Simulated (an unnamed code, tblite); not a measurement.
# The cluster In3N4−: which spin state is lowest

Aim: set other spin states of the cluster In3N4− against its singlet, on many levels of theory.

Program: unnamed code, Gaussian basis. Level of theory: as each input shows. These are calculated values, not measurements.

Plan: triplet, relaxed (GFN1-xTB, GFN2-xTB, PBE0-D4/def2-TZVPD, PBE-D4/def2-TZVPD, r2SCAN-D4/def2-TZVPD, PBE-QIDH/def2-TZVPD, CAM-B3LYP-D4/def2-TZVPD, MP2/def2-TZVPD); quintet, relaxed (GFN1-xTB, GFN2-xTB, PBE0-D4/def2-TZVPD, PBE-D4/def2-TZVPD, r2SCAN-D4/def2-TZVPD, PBE-QIDH/def2-TZVPD, CAM-B3LYP-D4/def2-TZVPD, MP2/def2-TZVPD); broken-symmetry singlet, at the geometry of the singlet (PBE0-D4/def2-TZVPD, PBE-D4/def2-TZVPD, r2SCAN-D4/def2-TZVPD); the singlet's energies come from earlier runs.

4 further runs of the same task are left out: 4 set aside as unsound or not needed.

## (1) The relaxed structure

The geometry is that of the singlet, from an earlier relaxation (B3LYP-D4/def2-SVPD). At that level it is the lowest of the isomers that a small search found.

7 atoms, charge -1, spin multiplicity 1.

Atoms are counted from 1 here; the program's logs count them from 0.

Bond lengths: In1–N6 2.307 Å, In1–N7 2.307 Å, In2–N5 2.307 Å, In2–N7 2.307 Å, In3–N5 2.307 Å, In3–N6 2.307 Å, N4–N5 1.328 Å, N4–N6 1.328 Å, N4–N7 1.328 Å. Angles: N6–In1–N7 59.8°, N5–In2–N7 59.8°, N5–In3–N6 59.8°, N5–N4–N6 120.0°, N5–N4–N7 120.0°, N6–N4–N7 120.0°, In2–N5–In3 179.6°, In2–N5–N4 90.1°, In3–N5–N4 90.1°, In1–N6–In3 179.6°, In1–N6–N4 90.1°, In3–N6–N4 90.1°, In1–N7–In2 179.6°, In1–N7–N4 90.1°, In2–N7–N4 90.1°.

In takes a core potential in the def2 sets. No spin-orbit coupling is included. The ion is computed in the gas phase, without counter-ions or solvent.

## (2) Relaxing the triplet

File in.yaml:

```yaml
crystal:
  periodic: [false, false, false]
  atoms:
    - {symbol: In, position_ang: [-0.310665, -1.818808, 1.921143]}
    - {symbol: In, position_ang: [-1.570693, -0.053098, -2.150900]}
    - {symbol: In, position_ang: [1.887783, 1.865839, 0.225348]}
    - {symbol: N, position_ang: [-0.001456, 0.001412, 0.000976]}
    - {symbol: N, position_ang: [0.154266, 0.907141, -0.957206]}
    - {symbol: N, position_ang: [0.782275, 0.026959, 1.072469]}
    - {symbol: N, position_ang: [-0.941501, -0.929445, -0.111829]}
basis:
  gaussian: {orbitals: def2-SVPD}
total_charge: -1
magnetization: {spin_polarized: true, initial_magnetization: 2}
hamiltonian: {xc: {name: B3LYP}, dispersion: d4}
scf: {lower_state_search: "off"}
output: {orbitals: {seedname: orbitals}}
relax: {f_tol: 0.02, max_steps: 100}
```

The run is started by

```console
> dft run in.yaml --threads 4 --pin off --events-out ev --progress --plain --max-ram 8704MiB
```

Output, cut to the lines that bear on the results:

```text
Functional definition: B3LYP
  name "B3LYP"
  cite "Stephens, Devlin, Chabalowski & Frisch, J. Phys. Chem. 98, 11623 (1994) doi:10.1021/j100096a001"
  cite "Becke, Phys. Rev. A 38, 3098 (1988) doi:10.1103/PhysRevA.38.3098"
  cite "Lee, Yang & Parr, Phys. Rev. B 37, 785 (1988) doi:10.1103/PhysRevB.37.785"
  cite "Vosko, Wilk & Nusair, Can. J. Phys. 58, 1200 (1980) doi:10.1139/p80-159"
[...]
2270 factors; integrals over basis functions are off by at most 1.8e-4 eV
[...]
mean field -21481.25848573 eV, -789.4216888306 hartree, gradient 6.5e-6 eV, S^2 2.013904; 0 other end points of the search recorded, 0 dependent functions left out
[...]
Atom 1 at    -1.778279    -0.084509    -2.191042 Å, force     0.001285     0.001194    -0.002100 eV/Å
Atom 2 at     1.786756     1.921456     0.768947 Å, force     0.000156    -0.001829     0.000095 eV/Å
Atom 3 at     0.129204    -0.142183    -0.207186 Å, force     0.010517     0.012142    -0.006544 eV/Å
Atom 4 at     0.036478     0.896998    -1.036117 Å, force    -0.008310    -0.001419    -0.003538 eV/Å
Atom 5 at     1.087093    -0.261557     0.678604 Å, force    -0.003939    -0.007736     0.007632 eV/Å
Atom 6 at    -0.971984    -0.891684    -0.160715 Å, force    -0.001469    -0.003888     0.007116 eV/Å
Dipole moment:    -0.049137    -0.040592    -0.014624 e Å
Checks for a lower state left out: stability, starts, cluster_reference, orbital_swaps, neighbouring_geometries, increment
```

Wall time 3.4 min (4 threads of Arm Neoverse V2, shared host); peak memory 1 GiB.

Relaxation path: (the energy doesn't fall at every step)

| step | energy from step 1 (eV) | largest force component (eV/Å) |
| --- | --- | --- |
| 1 | 0.0000 | 0.9307 |
| 2 | -0.1146 | 1.2372 |
| 3 | -0.1378 | 0.8662 |
| 4 | -0.1865 | 0.6080 |
| 5 | -0.1237 | 1.6496 |
| 6 | -0.2706 | 0.4462 |
| 7 | -0.3123 | 0.5528 |
| 8 | -0.3273 | 0.7261 |
| 9 | -0.3419 | 0.4262 |
| 10 | -0.3411 | 0.2824 |
| 11 | -0.3456 | 0.1154 |
| 12 | -0.3493 | 0.1572 |
| 13 | -0.3504 | 0.0602 |
| 14 | -0.3508 | 0.0313 |
| 15 | -0.3339 | 0.9239 |
| 16 | -0.3551 | 0.2475 |
| 17 | -0.3594 | 0.4768 |
| 18 | -0.3657 | 0.5670 |
| 19 | -0.3763 | 0.4611 |
| 20 | -0.3821 | 0.3264 |
| 21 | -0.3835 | 0.2214 |
| 22 | -0.3855 | 0.1105 |
| 23 | -0.3859 | 0.0751 |
| 24 | -0.3861 | 0.0353 |
| 25 | -0.3861 | 0.0121 |

Distances of close pairs at the start and the end, largest changes first:

| bond | before (Å) | after (Å) | change (Å) |
| --- | --- | --- | --- |
| In3–N5 | 2.307 | 2.715 | +0.408 |
| In1–N7 | 2.307 | 2.468 | +0.161 |
| In2–N5 | 2.307 | 2.364 | +0.057 |
| In1–N6 | 2.307 | 2.332 | +0.025 |
| In2–N7 | 2.307 | 2.329 | +0.022 |
| N4–N6 | 1.328 | 1.310 | -0.018 |
| In3–N6 | 2.307 | 2.294 | -0.013 |
| N4–N7 | 1.328 | 1.333 | +0.005 |

Contacts that opened: In3–N5 2.31 to 2.72 Å.

## (3) Triplet, first pass, PBE-D4/def2-SVP

start.molden holds the orbitals of an earlier run on this state, given as this run's starting guess.

File in.yaml:

```yaml
crystal:
  periodic: [false, false, false]
  atoms:
    - {symbol: In, position_ang: [-0.289259, -1.438521, 2.147509]}
    - {symbol: In, position_ang: [-1.778279, -0.084509, -2.191042]}
    - {symbol: In, position_ang: [1.786756, 1.921456, 0.768947]}
    - {symbol: N, position_ang: [0.129204, -0.142183, -0.207186]}
    - {symbol: N, position_ang: [0.036478, 0.896998, -1.036117]}
    - {symbol: N, position_ang: [1.087093, -0.261557, 0.678604]}
    - {symbol: N, position_ang: [-0.971984, -0.891684, -0.160715]}
basis:
  gaussian: {orbitals: def2-SVP, initial_orbitals: start.molden}
total_charge: -1
magnetization: {spin_polarized: true, initial_magnetization: 2}
hamiltonian: {xc: pbe, dispersion: d4}
output: {orbitals: {seedname: orbitals}}
```

Same command.

Output, cut to the lines that bear on the results:

```text
Functional definition: PBE
  name "PBE"
  cite "Perdew, Burke & Ernzerhof, Phys. Rev. Lett. 77, 3865 (1996) doi:10.1103/PhysRevLett.77.3865"
  parent pbe
[...]
1636 factors; their error is unknown
[...]
mean field -21470.34064312 eV, -789.0204655151 hartree, gradient 3.5e-5 eV, S^2 2.013039; 7 other end points of the search recorded, 0 dependent functions left out
reference -21470.34068200 eV, -789.0204669440 hartree; 47, 45 occupied and 87, 89 virtual orbitals, 1636 factors
Total energy: -21470.77027210 eV, -789.0362540889 hartree
```

Run time: 12 s. Hardware: 4 threads of Arm Neoverse V2, shared host.

From the report: HOMO 0.90 eV, LUMO -0.05 eV (over both spins; with the spin held, an empty level of the minority spin lies below the top filled one); ⟨S²⟩ 2.013 (pure: 2.00). Doubts: highest occupied level lies above zero.

## (4) Triplet, GFN1-xTB

Tight binding, by tblite at 300 K electronic temperature and without a spin-polarisation term:

```python
tblite.interface.Calculator('GFN1-xTB', numbers, positions, charge=-1, uhf=2).singlepoint()
```

Energy -475.0956 eV.

## (5) Triplet, GFN2-xTB

Tight binding, by tblite at 300 K electronic temperature and without a spin-polarisation term:

```python
tblite.interface.Calculator('GFN2-xTB', numbers, positions, charge=-1, uhf=2).singlepoint()
```

Energy -421.4262 eV.

## (6) Triplet, PBE0-D4/def2-TZVPD

Edit in.yaml of step 3 so:

```diff
@@ -11,6 +11,7 @@
 basis:
-  gaussian: {orbitals: def2-SVP, initial_orbitals: start.molden}
+  gaussian: {orbitals: def2-TZVPD, initial_orbitals: start.molden}
 total_charge: -1
 magnetization: {spin_polarized: true, initial_magnetization: 2}
-hamiltonian: {xc: pbe, dispersion: d4}
+hamiltonian: {xc: pbe0, dispersion: d4}
+scf: {omitted_lower_state_checks: [starts]}
 output: {orbitals: {seedname: orbitals}}
```

Same command.

Output, cut to the lines that bear on the results:

```text
Functional definition: PBE0
  name "PBE0"
  cite "Adamo & Barone, J. Chem. Phys. 110, 6158 (1999) doi:10.1063/1.478522"
  cite "Perdew, Burke & Ernzerhof, Phys. Rev. Lett. 77, 3865 (1996) doi:10.1103/PhysRevLett.77.3865"
  parent pbe
[...]
2255 factors; their error is unknown
[...]
mean field -21476.33104662 eV, -789.2406087833 hartree, gradient 2.1e-5 eV, S^2 2.045820; 0 other end points of the search recorded, 0 dependent functions left out
reference -21476.33108122 eV, -789.2406100549 hartree; 47, 45 occupied and 269, 271 virtual orbitals, 2255 factors
Total energy: -21476.70235872 eV, -789.2542542511 hartree
Checks for a lower state left out: starts
```

It took 28 s on 4 threads of Arm Neoverse V2, shared host; peak memory 2.2 GiB.

Report: HOMO 0.32 eV, LUMO 0.90 eV (over both spins); ⟨S²⟩ 2.046 (pure: 2.00). Doubts: highest occupied level lies above zero.

## (7) Triplet, PBE-D4/def2-TZVPD

Edit in.yaml of step 6 so:

```diff
@@ -14,3 +14,3 @@
 magnetization: {spin_polarized: true, initial_magnetization: 2}
-hamiltonian: {xc: pbe0, dispersion: d4}
+hamiltonian: {xc: pbe, dispersion: d4}
 scf: {omitted_lower_state_checks: [starts]}
```

Same command.

Output, cut to the lines that bear on the results:

```text
Functional definition: PBE
  name "PBE"
  cite "Perdew, Burke & Ernzerhof, Phys. Rev. Lett. 77, 3865 (1996) doi:10.1103/PhysRevLett.77.3865"
  parent pbe
[...]
2009 factors; their error is unknown
[...]
mean field -21477.69866634 eV, -789.2908678811 hartree, gradient 5.6e-5 eV, S^2 2.012423; 0 other end points of the search recorded, 0 dependent functions left out
reference -21477.69871145 eV, -789.2908695387 hartree; 47, 45 occupied and 269, 271 virtual orbitals, 2009 factors
Total energy: -21478.12830155 eV, -789.3066566836 hartree
Checks for a lower state left out: starts
```

Run time: 10 s. Hardware: 4 threads of Arm Neoverse V2, shared host; peak memory 0.77 GiB.

Report: HOMO 0.73 eV, LUMO -0.25 eV (over both spins; with the spin held, an empty level of the minority spin lies below the top filled one); ⟨S²⟩ 2.012 (pure: 2.00). Doubts: highest occupied level lies above zero.

## (8) Triplet, r2SCAN-D4/def2-TZVPD

Edit in.yaml of step 7 so:

```diff
@@ -14,3 +14,3 @@
 magnetization: {spin_polarized: true, initial_magnetization: 2}
-hamiltonian: {xc: pbe, dispersion: d4}
+hamiltonian: {xc: r2scan, dispersion: d4}
 scf: {omitted_lower_state_checks: [starts]}
```

The command is unchanged.

Output, cut to the lines that bear on the results:

```text
Functional definition: r2SCAN
  name "r2SCAN"
  cite "Furness, Kaplan, Ning, Perdew & Sun, J. Phys. Chem. Lett. 11, 8208 (2020) doi:10.1021/acs.jpclett.0c02405"
  cite "Furness, Kaplan, Ning, Perdew & Sun, J. Phys. Chem. Lett. 11, 9248 (2020) doi:10.1021/acs.jpclett.0c03077"
  parent r2scan
[...]
2009 factors; their error is unknown
[...]
mean field -21486.16137058 eV, -789.6018665257 hartree, gradient 2.4e-5 eV, S^2 2.036219; 0 other end points of the search recorded, 0 dependent functions left out
reference -21486.16141546 eV, -789.6018681750 hartree; 47, 45 occupied and 269, 271 virtual orbitals, 2009 factors
Total energy: -21486.25256241 eV, -789.6052177635 hartree
Checks for a lower state left out: starts
```

It took 26 s on 4 threads of Arm Neoverse V2, shared host; peak memory 0.88 GiB.

Report: HOMO 0.61 eV, LUMO 0.03 eV (over both spins; with the spin held, an empty level of the minority spin lies below the top filled one); ⟨S²⟩ 2.036 (pure: 2.00). Doubts: highest occupied level lies above zero.

## (9) Triplet, PBE-QIDH/def2-TZVPD

Edit in.yaml of step 8 so:

```diff
@@ -14,4 +14,3 @@
 magnetization: {spin_polarized: true, initial_magnetization: 2}
-hamiltonian: {xc: r2scan, dispersion: d4}
+hamiltonian: {xc: {name: PBE-QIDH}}
 scf: {omitted_lower_state_checks: [starts]}
-output: {orbitals: {seedname: orbitals}}
```

Launched as before.

Output, cut to the lines that bear on the results:

```text
Functional definition: PBE-QIDH
  name "PBE-QIDH"
  cite "Brémond, Sancho-García, Pérez-Jiménez & Adamo, J. Chem. Phys. 141, 031101 (2014) doi:10.1063/1.4890314"
  cite "Perdew, Burke & Ernzerhof, Phys. Rev. Lett. 77, 3865 (1996) doi:10.1103/PhysRevLett.77.3865"
[...]
2507 factors; integrals over basis functions are off by at most 3.5e-4 eV
[...]
mean field -21441.18299642 eV, -787.9489417626 hartree, gradient 4.9e-6 eV, S^2 2.269301; 0 other end points of the search recorded, 0 dependent functions left out
16 core orbitals not correlated: weight in the atoms' cores, before any rotation towards them, 1.000 or more for the frozen orbitals, at most 0.000 for the correlated occupied ones
reference -21441.18301090 eV, -787.9489422947 hartree; 31, 29 occupied and 269, 271 virtual orbitals, 2507 factors
second order -50.30144726 eV of doubles, -0.00000000 eV of singles
Total energy: -21457.95015998 eV, -788.5651236584 hartree
Checks for a lower state left out: starts
```

It took 39 s on 4 threads of Arm Neoverse V2, shared host; peak memory 1.9 GiB.

From the report: ⟨S²⟩ 2.269 (pure: 2.00). Doubts: spin contamination.

## (10) Triplet, CAM-B3LYP-D4/def2-TZVPD

Edit in.yaml of step 9 so:

```diff
@@ -14,3 +14,4 @@
 magnetization: {spin_polarized: true, initial_magnetization: 2}
-hamiltonian: {xc: {name: PBE-QIDH}}
+hamiltonian: {xc: {name: CAM-B3LYP}, dispersion: d4}
 scf: {omitted_lower_state_checks: [starts]}
+output: {orbitals: {seedname: orbitals}}
```

Launched as before.

Output, cut to the lines that bear on the results:

```text
Functional definition: CAM-B3LYP
  name "CAM-B3LYP"
  cite "Yanai, Tew & Handy, Chem. Phys. Lett. 393, 51 (2004) doi:10.1016/j.cplett.2004.06.011"
  cite "Iikura, Tsuneda, Yanai & Hirao, J. Chem. Phys. 115, 3540 (2001) doi:10.1063/1.1383587"
  cite "Becke, Phys. Rev. A 38, 3098 (1988) doi:10.1103/PhysRevA.38.3098"
  cite "Lee, Yang & Parr, Phys. Rev. B 37, 785 (1988) doi:10.1103/PhysRevB.37.785"
[...]
2234 factors; their error is unknown
622 factors; integrals over basis functions are off by at most 3.4e-5 eV
[...]
mean field -21478.39169799 eV, -789.3163363245 hartree, gradient 2.4e-5 eV, S^2 2.061617; 0 other end points of the search recorded, 0 dependent functions left out
reference -21478.39180919 eV, -789.3163404110 hartree; 47, 45 occupied and 269, 271 virtual orbitals, 2234 factors
Total energy: -21478.78588163 eV, -789.3308223058 hartree
Checks for a lower state left out: starts
```

Wall time 98 s (4 threads of Arm Neoverse V2, shared host); peak memory 2.1 GiB.

HOMO -0.33 eV, LUMO 2.04 eV (over both spins); ⟨S²⟩ 2.062 (pure: 2.00).

## (11) Triplet, MP2/def2-TZVPD

Edit in.yaml of step 10 so:

```diff
@@ -14,3 +14,3 @@
 magnetization: {spin_polarized: true, initial_magnetization: 2}
-hamiltonian: {xc: {name: CAM-B3LYP}, dispersion: d4}
+correlation: {method: mp2}
 scf: {omitted_lower_state_checks: [starts]}
```

Launched as before.

Output, cut to the lines that bear on the results:

```text
Functional definition: HF
  name "HF"
  cite "Fock, Z. Phys. 61, 126 (1930) doi:10.1007/BF01340294"
  parent pbe
[...]
2507 factors; integrals over basis functions are off by at most 3.5e-4 eV
[...]
mean field -21373.32261129 eV, -785.4551186067 hartree, gradient 2.6e-6 eV, S^2 2.542404; 0 other end points of the search recorded, 0 dependent functions left out
16 core orbitals not correlated: weight in the atoms' cores, before any rotation towards them, 1.000 or more for the frozen orbitals, at most 0.000 for the correlated occupied ones
reference -21373.32261129 eV, -785.4551186067 hartree; 31, 29 occupied and 269, 271 virtual orbitals, 2507 factors
second order -43.33800495 eV of doubles, -0.00000000 eV of singles
Total energy: -21416.66061625 eV, -787.0477609132 hartree
Checks for a lower state left out: starts
```

Wall time 32 s (4 threads of Arm Neoverse V2, shared host); peak memory 1.9 GiB.

Hartree-Fock HOMO -0.62 eV, LUMO 3.41 eV (over both spins); ⟨S²⟩ 2.542 (pure: 2.00). Doubts: spin contamination.

## (12) Fields of the triplet

The fields below are evaluated on a grid from the run's orbitals.

Frontier orbitals at PBE0-D4/def2-TZVPD (alpha spin), with the share of their density that lies nearest to each atom:

| orbital | energy (eV) | lies on |
| --- | --- | --- |
| HOMO-1 | -2.13 | N6 36 %; In1, In3 about 26 % each |
| HOMO | 0.32 | In3 34 %; In1 26 %; N4 11 % |
| LUMO | 1.86 | In2 68 %; In3 13 % |

ELF in a plane through or near 6 of the atoms.

Values, 10 rows by 14 columns:
```
0.00 0.00 0.00 0.00 0.00 0.00 0.02 0.24 0.58 0.59 0.24 0.02 0.00 0.00
0.00 0.00 0.00 0.00 0.00 0.00 0.16 0.67 0.75 0.82 0.84 0.42 0.01 0.00
0.00 0.00 0.00 0.00 0.00 0.02 0.07 0.23 0.58 0.36 0.64 0.60 0.02 0.00
0.01 0.15 0.31 0.07 0.13 0.67 0.86 0.15 0.68 0.44 0.30 0.17 0.00 0.00
0.35 0.86 0.60 0.24 0.22 0.87 0.45 0.31 0.58 0.56 0.07 0.01 0.00 0.00
0.73 0.90 0.33 0.49 0.61 0.12 0.59 0.55 0.67 0.76 0.11 0.04 0.01 0.00
0.53 0.91 0.57 0.30 0.17 0.82 0.67 0.68 0.12 0.49 0.32 0.38 0.27 0.01
0.03 0.46 0.73 0.41 0.05 0.37 0.74 0.47 0.18 0.66 0.38 0.56 0.61 0.06
0.00 0.00 0.01 0.01 0.00 0.00 0.01 0.02 0.42 0.59 0.77 0.85 0.46 0.02
0.00 0.00 0.00 0.00 0.00 0.00 0.00 0.01 0.19 0.53 0.61 0.37 0.03 0.00
```
The map spans 10.8 Å across and 9.8 Å up, centred on the molecule. Atoms in the plane (x, y in Å): In1 (1.2, 2.3), In2 (-2.8, -0.3), In3 (2.0, -1.8), N4 (-0.1, 0.0), N5 (-0.6, -1.2), N7 (-0.9, 1.0).

The spin density lies nearest to N5 30 %; N7 23 %; In3 16 %; In1 12 %.

## (13) Triplet less singlet

The singlet's energies are those of its earlier runs, whose logs aren't repeated here.

| level | triplet less singlet (eV) | time |
| --- | --- | --- |
| GFN1-xTB | +2.364 | – |
| GFN2-xTB | +3.488 | – |
| HF/def2-TZVPD† | +1.050 |  |
| PBE-D4/def2-TZVPD | +1.711 | 14 s |
| r2SCAN-D4/def2-TZVPD | +1.801 | 38 s |
| PBE0-D4/def2-TZVPD | +1.878 | 40 s |
| CAM-B3LYP-D4/def2-TZVPD | +1.979 | 1.8 min |
| PBE-QIDH/def2-TZVPD† | +2.436 | 56 s |
| MP2/def2-TZVPD† | +3.624 | 44 s |

Times add the two runs. † marks a level with a doubtful state (flagged, unstable, out of aufbau order, or strongly spin-contaminated); such levels are left out of the summary. Tight binding without a spin term can't rank spin states.

(Part 1 of 3 ends here.)
